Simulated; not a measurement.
# Zn2SiH2O5 (Zn4Si2H2O9 with H2O): loss of molecules

Computed with an electronic-structure code (DFT PBE+D3(BJ), scalar-relativistic, plane waves, PAW, unless a step's input says otherwise).

### Step 1. Starting point

The structure is orthorhombic, space group Imm2 (No. 44). The conventional cell has a = 8.454 Å, b = 10.799 Å, c = 5.113 Å, α = 90.00°, β = 90.00°, γ = 90.00°. Zn (site symmetry 1) is surrounded by 4 O at 1.96 to 1.98 Å. Si (site symmetry m) is surrounded by 4 O at 1.63 to 1.64 Å. H (site symmetry m) has 1 O at 0.98 Å as nearest neighbours. O (site symmetry 1) has 1 Si at 1.64 Å and 2 Zn at 1.96 to 1.97 Å as nearest neighbours. O (site symmetry m) has 1 Si at 1.63 Å and 2 Zn at 1.98 Å as nearest neighbours. O (site symmetry mm2) is surrounded by 2 Si at 1.64 Å.

Structure file:

```cif
data_structure
_symmetry_space_group_name_H-M 'P 1'
_symmetry_Int_Tables_number 1
_cell_length_a 7.3183
_cell_length_b 7.3183
_cell_length_c 7.3183
_cell_angle_alpha 109.433
_cell_angle_beta 84.912
_cell_angle_gamma 139.111
_cell_volume 233.39
loop_
_atom_site_label
_atom_site_type_symbol
_atom_site_fract_x
_atom_site_fract_y
_atom_site_fract_z
_atom_site_occupancy
Zn1 Zn 0.16396 0.20689 0.36534 1
Zn2 Zn 0.84155 0.79862 0.63466 1
Zn3 Zn 0.16396 0.79862 0.95707 1
Zn4 Zn 0.84155 0.20689 0.04293 1
Si1 Si 0.65567 0.50977 0.14590 1
Si2 Si 0.36387 0.50977 0.85410 1
H1 H 0.17831 0.55819 0.37988 1
H2 H 0.17831 0.79844 0.62012 1
H3 H 0.65168 0.06266 0.41098 1
H4 H 0.65168 0.24070 0.58902 1
O1 O 0.84175 0.79721 0.36618 1
O2 O 0.43103 0.47558 0.63382 1
O3 O 0.84175 0.47558 0.04455 1
O4 O 0.43103 0.79721 0.95545 1
O5 O 0.35669 0.19298 0.16372 1
O6 O 0.02926 0.19298 0.83628 1
O7 O 0.02816 0.33661 0.30845 1
O8 O 0.02816 0.71971 0.69155 1
O9 O 0.60014 0.60014 0.00000 1
O10 O 0.52897 0.02897 0.50000 1
```

This cell was relaxed beforehand with the same method: volume 11.67 Å³/atom, gap on the mesh 3.26 eV.

Reference energy of this cell: -20297.8591 eV (20 atoms, 4×4×4 mesh, zero smearing).

### Step 2. Next: all H2O taken out

What is left holds 4 Zn, 2 Si, 2 H, 9 O; the cell stays neutral.

The cell holds 4 Zn, 2 Si, 2 H, 9 O: a = 7.318 Å, b = 7.318 Å, c = 7.318 Å, α = 109.43°, β = 84.91°, γ = 139.11°.

### Step 3. Nothing relaxed

File input.yaml:

```yaml
crystal:
  lattice:
    - [-4.2272250219, 5.399466849, 2.5562713325]
    - [4.2272250219, -5.399466849, 2.5562713325]
    - [4.2272250219, 5.399466849, -2.5562713325]
  atoms:
    - { symbol: Zn, position: [0.1639619289, 0.206893739, 0.3653391976] }
    - { symbol: Zn, position: [0.8415545414, 0.7986227313, 0.6346608024] }
    - { symbol: Zn, position: [0.1639619289, 0.7986227313, 0.9570681899] }
    - { symbol: Zn, position: [0.8415545414, 0.206893739, 0.0429318101] }
    - { symbol: Si, position: [0.6556675695, 0.509767295, 0.1459002745] }
    - { symbol: Si, position: [0.3638670206, 0.509767295, 0.8540997255] }
    - { symbol: H, position: [0.1783140656, 0.5581927282, 0.3798786626] }
    - { symbol: H, position: [0.1783140656, 0.7984354029, 0.6201213374] }
    - { symbol: O, position: [0.8417528113, 0.7972062354, 0.3661758976] }
    - { symbol: O, position: [0.4310303378, 0.4755769136, 0.6338241024] }
    - { symbol: O, position: [0.8417528113, 0.4755769136, 0.0445465759] }
    - { symbol: O, position: [0.4310303378, 0.7972062354, 0.9554534241] }
    - { symbol: O, position: [0.3566910909, 0.1929755495, 0.1637155414] }
    - { symbol: O, position: [0.0292600081, 0.1929755495, 0.8362844586] }
    - { symbol: O, position: [0.0281593516, 0.3366135576, 0.308454206] }
    - { symbol: O, position: [0.0281593516, 0.7197051455, 0.691545794] }
    - { symbol: O, position: [0.6001412259, 0.6001412259, 0.0] }
basis:
  ecutwfc: 420
kpoints:
  mp_grid: { grid: [4, 4, 4] }
hamiltonian:
  xc: pbe
  dispersion: d3bj
scf:
  occupations: { method: gaussian, width: 0.02 }
output:
  forces: true
  stress: true
  eigenvalues: true
```

The run is started by

```
$ dft run input.yaml --threads 4 --pin off --max-ram 9216MiB --backend cpu --events-out ev --progress --plain --runs-dir out
```

What time and memory should one allow on 4 threads of Arm Neoverse V2, shared host?

About 7.1 s, with a peak of 0.77 GiB.
